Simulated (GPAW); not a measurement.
HfTeSe4:

```
Hf Te Se
1.0
     6.62686    0.00000    0.00000
     0.00000    3.86678    0.00000
    -0.04417    0.00000    6.84860
Hf Te Se
1 1 4
Cartesian
  -0.0221 1.9334 3.4243
  0.0000 0.0000 0.0000
  1.5439 0.0000 2.3514
  5.0124 1.9334 1.2518
  1.5703 1.9334 5.5968
  5.0388 0.0000 4.4972
```

The cell comes from a database or a generator and needn't be the stable form of this composition.

Base run:

```yaml
Program: GPAW 26.7.0
Functional: PBEsol
Potentials_or_basis: PAW data sets generated in the run's folder for this functional
Cutoff: 600 eV
Basis: pw
k_mesh: 3 × 5 × 3
Occupations: fermi-dirac, width 0.05 eV
Spin: no spin polarisation
```

Its results: pressure -2.6 GPa; largest force 0.300 eV/Å.

Q: The run is repeated on the same cell with these changes: functional from PBEsol to LDA; potentials or basis from PAW data sets generated in the run's folder for this functional to the program's PAW data sets (release 1.2.1) made for this functional. What comes out?

A: Pressure -4.2 GPa; largest force 0.453 eV/Å.

Caveats: this functional lacks dispersion, which binds the layers, so the pressure and a relaxed spacing across them are unreliable (some runs).

Not every run made on this cell is shown here.

Wall time of the runs with 6 atoms in the input: LDA band structure, 2.9 min on one thread of Intel Xeon 6975P-C (Granite Rapids); PBEsol band structure, 5.1 min on one thread of Arm Neoverse V2. This isn't a like-for-like benchmark. The hosts were shared with other jobs, which can slow a run.
